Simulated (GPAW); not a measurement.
SiGe:

```xyz
4
Lattice="3.9045 0.0000 0.0000 -1.9522 3.3814 0.0000 0.0000 0.0000 6.4508" Properties=species:S:1:pos:R:3 pbc="T T T"
Ge    0.0000    2.2542    0.0025
Ge    1.9522    1.1271    3.2279
Si    0.0000    2.2542    2.4165
Si    1.9522    1.1271    5.6419
```

The cell comes from a database or a generator and needn't be the stable form of this composition.

```yaml
Program: GPAW 26.7.0
Task: single point
Functional: PBE
Potentials_or_basis: GPAW PAW data sets (gpaw-data 1.2.1)
Cutoff: 600 eV
Basis: pw
k_mesh: 8 × 8 × 4
Occupations: fermi-dirac, width 0.05 eV
Spin: no spin polarisation
```

On this cell: pressure 2.9 GPa; largest force 0.021 eV/Å; band gap on the k mesh 0.44 eV, indirect (least direct gap 0.47 eV).

The same run follows on a disturbed copy (atoms moved at random, drawn with an rms of 0.05 Å):

```
Ge Si
1.0
     3.90445    0.00000    0.00000
    -1.95223    3.38135    0.00000
     0.00000    0.00000    6.45078
Ge Si
2 2
Direct
  0.31957 0.65814 0.99463
  0.65696 0.32874 0.50129
  0.34568 0.67279 0.37556
  0.68622 0.33975 0.86965
```

Problem. What does the disturbed cell give?

Solution. The energy moves by +33.9 meV/atom; pressure 3.3 GPa; largest force 1.687 eV/Å; band gap on the k mesh 0.23 eV, indirect (least direct gap 0.31 eV).

Forces in eV/Å, atoms in the order of the input:
```
Ge   1.420  0.752  0.514
Ge   0.777  0.423 -0.259
Si  -0.781 -0.434 -0.419
Si  -1.416 -0.741  0.164
```

Stress tensor (GPa, compression positive):
```
3.84 0.74 2.17
0.74 3.16 1.15
2.17 1.15 2.90
```

A k mesh can miss the band edges.

Time and hardware: of two timed runs behind this (PBE single point; inputs of 4 atoms), the shorter needed 22 s of wall time and the longer 71 s, on one thread of AMD EPYC 7R13 (Zen 3). The hosts were shared, so the times are rough.
